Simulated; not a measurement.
**Te₂Mo with one H guest: a line through a two-coordinate scan**

One line of a two-coordinate grid on Te₂Mo with one H guest (10 atoms in the cell): place of H10 along a1 is varied, at place of H10 along a2 = 0.250.

Method: DFT PBE+D3(BJ), scalar-relativistic, plane waves, PAW.

29 further runs of the same task are left out: 1 that didn't finish, 28 set aside as unsound or not needed.

## Step 1: Starting point

It takes space group P-6m2 (No. 187, hexagonal). The conventional cell has a = 3.496 Å, b = 3.496 Å, c = 21.311 Å, α = 90.00°, β = 90.00°, γ = 120.00°. Te (site symmetry 3m) has 3 Mo at 2.72 Å as nearest neighbours. Around Mo (site symmetry 3m) lie 6 Te at 2.72 Å. Around Mo (site symmetry -6m2) lie 6 Te at 2.72 Å.

Coordinates:

```cif
data_structure
_symmetry_space_group_name_H-M 'P 1'
_symmetry_Int_Tables_number 1
_cell_length_a 3.4959
_cell_length_b 3.4959
_cell_length_c 21.3114
_cell_angle_alpha 90.000
_cell_angle_beta 90.000
_cell_angle_gamma 120.000
_cell_volume 225.56
loop_
_atom_site_label
_atom_site_type_symbol
_atom_site_fract_x
_atom_site_fract_y
_atom_site_fract_z
_atom_site_occupancy
Te1 Te 0.00000 0.00000 0.91473 1
Te2 Te 0.33333 0.66667 0.59342 1
Te3 Te 0.33333 0.66667 0.23597 1
Te4 Te 0.33333 0.66667 0.76403 1
Te5 Te 0.33333 0.66667 0.40658 1
Te6 Te 0.00000 0.00000 0.08527 1
Mo1 Mo 0.00000 0.00000 0.67869 1
Mo2 Mo 0.00000 0.00000 0.32131 1
Mo3 Mo 0.33333 0.66667 0.00000 1
```

It goes back to an entry of the Materials Project, which need not be the stable form.

This cell was relaxed beforehand with the same method: volume 25.06 Å³/atom, gap on the mesh 0.73 eV.

## Step 2: The scan

Atoms count from 1 in the order of the input.

A guest moved over a lattice plane through the rigid host; the plane is (1 0 1) of the conventional cell, half-way across the widest gap between atomic layers, origin above Mo9.

First coordinate, place of H10 along a1: 12 values from 0.000 to 0.917, periodic. Second coordinate, place of H10 along a2: 12 values from 0.000 to 0.917, periodic.

Nothing else is relaxed (host rigid, guest held in the plane). Points are written as (first, second).

The two vectors of the plane (Å): (-1.748, -3.028, 21.311); (1.748, -3.028, 0.000).

## Step 3: The run at (1/12, 3/12) of the map's two axes

input.yaml reads:

```yaml
crystal:
  lattice:
    - [3.4959407812, 0.0, 0.0]
    - [-1.7479703906, 3.0275735266, 0.0]
    - [0.0, 0.0, 21.3113513408]
  atoms:
    - { symbol: Te, position: [0.0, 0.0, 0.9147264527] }
    - { symbol: Te, position: [0.3333333333, 0.6666666667, 0.5934158068] }
    - { symbol: Te, position: [0.3333333333, 0.6666666667, 0.2359734255] }
    - { symbol: Te, position: [0.3333333333, 0.6666666667, 0.7640265745] }
    - { symbol: Te, position: [0.3333333333, 0.6666666667, 0.4065841932] }
    - { symbol: Te, position: [0.0, 0.0, 0.0852735473] }
    - { symbol: Mo, position: [0.0, 0.0, 0.6786881624] }
    - { symbol: Mo, position: [0.0, 0.0, 0.3213118376] }
    - { symbol: Mo, position: [0.3333333333, 0.6666666667, 0.0] }
    - { symbol: H, position: [0.3655994743, 0.3911330705, 0.0856663792] }
basis:
  ecutwfc: 420
kpoints:
  mp_grid: { grid: [9, 9, 1] }
hamiltonian:
  xc: pbe
  pseudopotentials: { kind: paw, paw: { folder: soft_1 } }
  dispersion: d3bj
scf:
  occupations: { method: gaussian, width: 0.05 }
output:
  forces: true
  stress: true
  eigenvalues: true
  write_density: true
  write_potential: true
  elf: true
  volumetric_format: npy
```

Run with:

```sh
$ dft run input.yaml --threads 4 --pin off --max-ram 8192MiB --backend cpu --events-out ev --progress --plain --runs-dir out
```

The program printed (excerpt; [...] marks lines left out):

```text
Warning: RAYON_NUM_THREADS=4 ignored (pool sized by the plan → 4); use --threads N
[...]
Pseudopotentials: kind: paw
Pseudopotential: Te, paw, valence charge 16, recommended cutoff 420 eV (normal), <dir>
Pseudopotential: Mo, paw, valence charge 14, recommended cutoff 420 eV (normal), <dir>
Pseudopotential: H, paw, valence charge 1, recommended cutoff 420 eV (normal), <dir>
Functional definition: PBE
[...]
Crystal: 10 atoms, lattice volume = 225.564 Å³
Basis set: ecut = 420 eV, 4385 PW (Γ), exchange–correlation on 48×48×288 points (8 copies of the dense FFT grid, shifted against one another)
Bands: 84, of which v1, the nominal top of the filled ones, is band 70 counted from 1 (69 counted from 0)
Symmetry: 1 space group operations
Space group: P1 (ITA 1), of the structure as read, at distance tolerance 6.1e-5 Å
k-points: 41 of 81 (time reversal used)
[...]
SCF iter   1: F=—  HF=-56769.478636 eV  |F-HF|=—  |Δ(HF+E_count)|=         —  Δρ=5.79e-2  dr2=1.02e1  ethr=3.10e-3  ⟨swp⟩=7.2  Hψ=13727  notcnv=0  defer=3
[...]
SCF iter  14: F=-56767.174347 eV  HF=-56767.174348 eV  |F-HF|=2.19e-8  |Δ(HF+E_count)|=   2.60e-9  Δρ=3.08e-6  dr2=4.10e-8  ethr=7.19e-11  ⟨swp⟩=17.3  Hψ=24794  notcnv=0
[...]
SCF converged after 14 iterations
Free energy (F): -56767.174347 eV
[...]
E sigma→0 (E₀):  -56767.172186 eV
Entropy (-TS):   -0.004324 eV (-0.432 meV/atom)
Fermi energy:    13.234088 eV
[...]
--- Forces (eV/Å), atoms counted from 1 ---
  atom   1  Te     0.06234097     0.03868185    -0.02625955
  atom   2  Te    -0.00137006     0.00110168    -0.01764382
  atom   3  Te    -0.01215694    -0.01105034     0.00072064
  atom   4  Te    -0.00776861     0.00097681     0.01654499
  atom   5  Te    -0.00180584    -0.00028899     0.02408001
  atom   6  Te    -5.05336956   -11.38745392     1.55928347
  atom   7  Mo     0.00059768     0.00212425    -0.00299303
  atom   8  Mo     0.00172270    -0.00828822    -0.00764575
[...]
--- Stress (GPa, compression-positive) ---
        3.658225       5.676823       0.599389
        5.676823      12.514192      -0.642581
        0.599389      -0.642581       2.726949
  P = ⅓ Tr σ = 6.2998 GPa (62.998 kbar)
--- Band table (eV; the first three rows and the last of 41) ---
[...]
```

Run time: 38 s. Hardware: 4 threads of Arm Neoverse V1, shared host; peak memory 0.98 GiB.

Density in a lattice plane of the grid's cell (edges 3.50 and 21.31 Å, at 0.333 of the third edge), which holds Te and Mo and H.

Ten even steps from ' ' (0.01 e/Å³) to '@' (17.21 e/Å³):
```
            
            
            
        ..  
      ..##..
            
            
      ::@@::
            
            
            
      ::@@::
            
            
      ..##..
        ..  
            
            
            
      ::==::
```
Columns run along the first of these edges and rows up along the second, over one cell in 6 and 20 even steps from the bottom left corner. Atoms in the plane (fractional): Te at (0.67, 0.59), Te at (0.67, 0.24), Te at (0.67, 0.76), Te at (0.67, 0.41), Mo at (0.67, 0.00), H at (0.39, 0.09).

ELF in the same plane.

Ten even steps from '0' (0.01) to '9' (0.95):
```
555222
555313
131010
505646
525202
212444
212545
525202
606767
000010
606767
525202
212545
212444
525202
506646
121010
559803
544122
232737
```
Columns run along the first of these edges and rows up along the second, over one cell in 6 and 20 even steps from the bottom left corner. Atoms in the plane (fractional): Te at (0.67, 0.59), Te at (0.67, 0.24), Te at (0.67, 0.76), Te at (0.67, 0.41), Mo at (0.67, 0.00), H at (0.39, 0.09).

Both are smooth fields of the valence electrons: close to the nuclei they are not physical.

Outside the cores ELF peaks at 0.99 at H; 0.80 beside Te, off the lines to its neighbours, 1.3 Å from Te; 0.65 on the Te–Mo line, 1.2 Å from Te.

## Step 4: Changing settings: ecutwfc 14.7 Ry, hubbard.sites [{species: Mo, l: d, u_eff: 3.0}], hubbard.double_counting fll

input.yaml: that of step 3 with these lines changed.

```diff
@@ -17,3 +17,3 @@
 basis:
-  ecutwfc: 420
+  ecutwfc: "14.7 Ry"
 kpoints:
@@ -24,2 +24,3 @@
   dispersion: d3bj
+  hubbard: { sites: [{ species: Mo, l: d, u_eff: 3.0 }], double_counting: fll }
 scf:
@@ -28,7 +29,3 @@
   forces: true
+  eigenvalues: true
   stress: true
-  eigenvalues: true
-  write_density: true
-  write_potential: true
-  elf: true
-  volumetric_format: npy
```

Run with:

```sh
$ dft run input.yaml --threads 4 --pin off --max-ram 8192MiB --backend cpu --events-out ev --progress --plain --runs-dir out
```

The program printed (excerpt; [...] marks lines left out):

```text
Warning: basis.ecutwfc = 200.00368890801178 eV is below the records' recommended 420 eV, and the density's cutoff is lower with it unless basis.ecutrho_ratio is high enough to keep the records' density cutoff: compare with a run at a higher cutoff
Warning: RAYON_NUM_THREADS=4 ignored (pool sized by the plan → 4); use --threads N
Te: projections on atomic orbitals take those of the free atom [Kr] 4d10 5s2 5p4, of charge +0.00 (hamiltonian.pseudopotentials.projection_atoms); the dataset's partial waves leave at most 7.8e-6 of an orbital's norm unspanned inside its sphere
Mo: projections on atomic orbitals take those of the free atom [Ar 3d10] 4s2 4p6 4d5 5s1, of charge +0.00 (hamiltonian.pseudopotentials.projection_atoms); the dataset's partial waves leave at most 6.0e-6 of an orbital's norm unspanned inside its sphere
[...]
SCF iter  23: F=-56708.332119 eV  HF=-56708.332119 eV  |F-HF|=7.44e-8  |Δ(HF+E_count)|=   3.21e-8  Δρ=4.75e-6  dr2=9.57e-8  ethr=7.19e-11  ⟨swp⟩=11.8  Hψ=14562  notcnv=0
[...]
SCF converged after 23 iterations
Free energy (F): -56708.332119 eV
[...]
E sigma→0 (E₀):  -56708.328843 eV
Entropy (-TS):   -0.006551 eV (-0.655 meV/atom)
Fermi energy:    13.131069 eV
[...]
--- Forces (eV/Å), atoms counted from 1 ---
  atom   1  Te    -0.00993628     0.04035916     0.41076264
  atom   2  Te    -0.00117149     0.00053594     0.83888491
  atom   3  Te    -0.00591459    -0.01258850     0.54779292
  atom   4  Te    -0.00995369     0.00170164    -0.53331294
  atom   5  Te    -0.00070950    -0.00181587    -0.82923987
  atom   6  Te    -4.98371641   -11.19992785     1.09856060
  atom   7  Mo     0.00045324     0.00334040    -0.01936228
  atom   8  Mo    -0.00401364    -0.00729984    -0.00425719
[...]
--- Stress (GPa, compression-positive) ---
        2.685000       5.561347       0.580838
        5.561347      11.471452      -0.609057
        0.580838      -0.609056      -4.336890
  P = ⅓ Tr σ = 3.2732 GPa (32.732 kbar)
--- Band table (eV; the first three rows and the last of 41) ---
[...]
Occupation matrices written to <dir>
```

It took 18 s on 4 threads of Arm Neoverse V1, shared host; peak memory 0.59 GiB.

```
    run     ending                                        energy change  pressure (GPa)  gap (eV)  force (eV/Å)  cycles  time
 step 3  converged                                                    0             6.3      0.00         12.56      14  38 s
variant  converged  +5.88 eV/atom (U changed: no physical gain or loss)             3.3      0.00         12.31      23  18 s
```

Changing the cutoff and Hubbard U moves the energy by +5.88 eV/atom, and the pressure goes from 6.3 to 3.3 GPa and the largest force goes from 12.56 to 12.31 eV/Å. The U term adds an energy of its own, so the shift says nothing about which run is better. The log warns that the cutoff is under what these potentials recommend, so the shift holds truncation error.

## Step 5: Grid point (2/12, 3/12) of the map's two axes

input.yaml: that of step 3 with these lines changed.

```diff
@@ -15,3 +15,3 @@
     - { symbol: Mo, position: [0.3333333333, 0.6666666667, 0.0] }
-    - { symbol: H, position: [0.3655994743, 0.3911330705, 0.0856663792] }
+    - { symbol: H, position: [0.2822661409, 0.3077997371, 0.1689997125] }
 basis:
```

Run with:

```sh
$ dft run input.yaml --threads 4 --pin off --max-ram 8192MiB --backend cpu --events-out ev --progress --plain --runs-dir out
```

The program printed (excerpt; [...] marks lines left out):

```text
[...]
SCF converged after 15 iterations
Free energy (F): -56769.775479 eV
[...]
E sigma→0 (E₀):  -56769.773359 eV
Entropy (-TS):   -0.004240 eV (-0.424 meV/atom)
Fermi energy:    13.128720 eV
[...]
--- Forces (eV/Å), atoms counted from 1 ---
  atom   1  Te    -0.01969425    -0.00154431    -0.08221165
  atom   2  Te    -0.00110337     0.00211315    -0.01761183
  atom   3  Te     0.04218629     0.22005619     0.22484906
  atom   4  Te     0.00047416     0.00131774     0.00883184
  atom   5  Te    -0.04439823     0.00509464     0.09906106
  atom   6  Te     0.03766279    -0.15264379    -0.16451820
  atom   7  Mo     0.00113820    -0.00237561     0.00535731
  atom   8  Mo    -0.21446359     0.04136498     0.20320832
[...]
--- Stress (GPa, compression-positive) ---
        1.116138      -0.058945      -0.283423
       -0.058945       0.307266       0.768176
       -0.283423       0.768176       1.344542
  P = ⅓ Tr σ = 0.9226 GPa (9.226 kbar)
--- Band table (eV; the first three rows and the last of 41) ---
[...]
```

Run time: 37 s. Hardware: 4 threads of Arm Neoverse V1, shared host; peak memory 0.98 GiB.

Density in a lattice plane of the grid's cell (edges 3.50 and 21.31 Å, at 0.667 of the third edge), which holds Te and Mo.

Ten even steps from ' ' (0.01 e/Å³) to '@' (17.21 e/Å³):
```
            
            
            
    ..      
  ..##..    
            
            
  ::@@::    
            
            
            
  ::@@::    
            
            
  ..##..    
    ..      
            
            
            
  ::==::    
```
Columns run along the first of these edges and rows up along the second, over one cell in 6 and 20 even steps from the bottom left corner. Atoms in the plane (fractional): Te at (0.33, 0.59), Te at (0.33, 0.24), Te at (0.33, 0.76), Te at (0.33, 0.41), Mo at (0.33, 0.00).

ELF in the same plane.

Values, 12 rows by 6 columns:
```
0.54 0.39 0.21 0.40 0.54 0.47
0.11 0.46 0.66 0.46 0.11 0.07
0.57 0.25 0.04 0.25 0.57 0.26
0.18 0.28 0.28 0.28 0.18 0.24
0.56 0.26 0.04 0.25 0.56 0.20
0.03 0.08 0.11 0.08 0.03 0.01
0.56 0.26 0.04 0.26 0.56 0.20
0.18 0.29 0.30 0.29 0.19 0.24
0.59 0.26 0.04 0.25 0.60 0.26
0.10 0.30 0.41 0.32 0.10 0.07
0.57 0.42 0.21 0.38 0.56 0.50
0.19 0.72 0.29 0.72 0.19 0.33
```
Columns run along the first of these edges and rows up along the second, over one cell in 6 and 12 even steps from the bottom left corner. Atoms in the plane (fractional): Te at (0.33, 0.59), Te at (0.33, 0.24), Te at (0.33, 0.76), Te at (0.33, 0.41), Mo at (0.33, 0.00).

Both are smooth fields of the valence electrons: close to the nuclei they are not physical.

Outside the cores ELF peaks at 0.99 at H; 0.80 beside Te, off the lines to its neighbours, 1.3 Å from Te; 0.69 on the Te–H line, 1.3 Å from Te.

(Continued in part 2 of 2.)
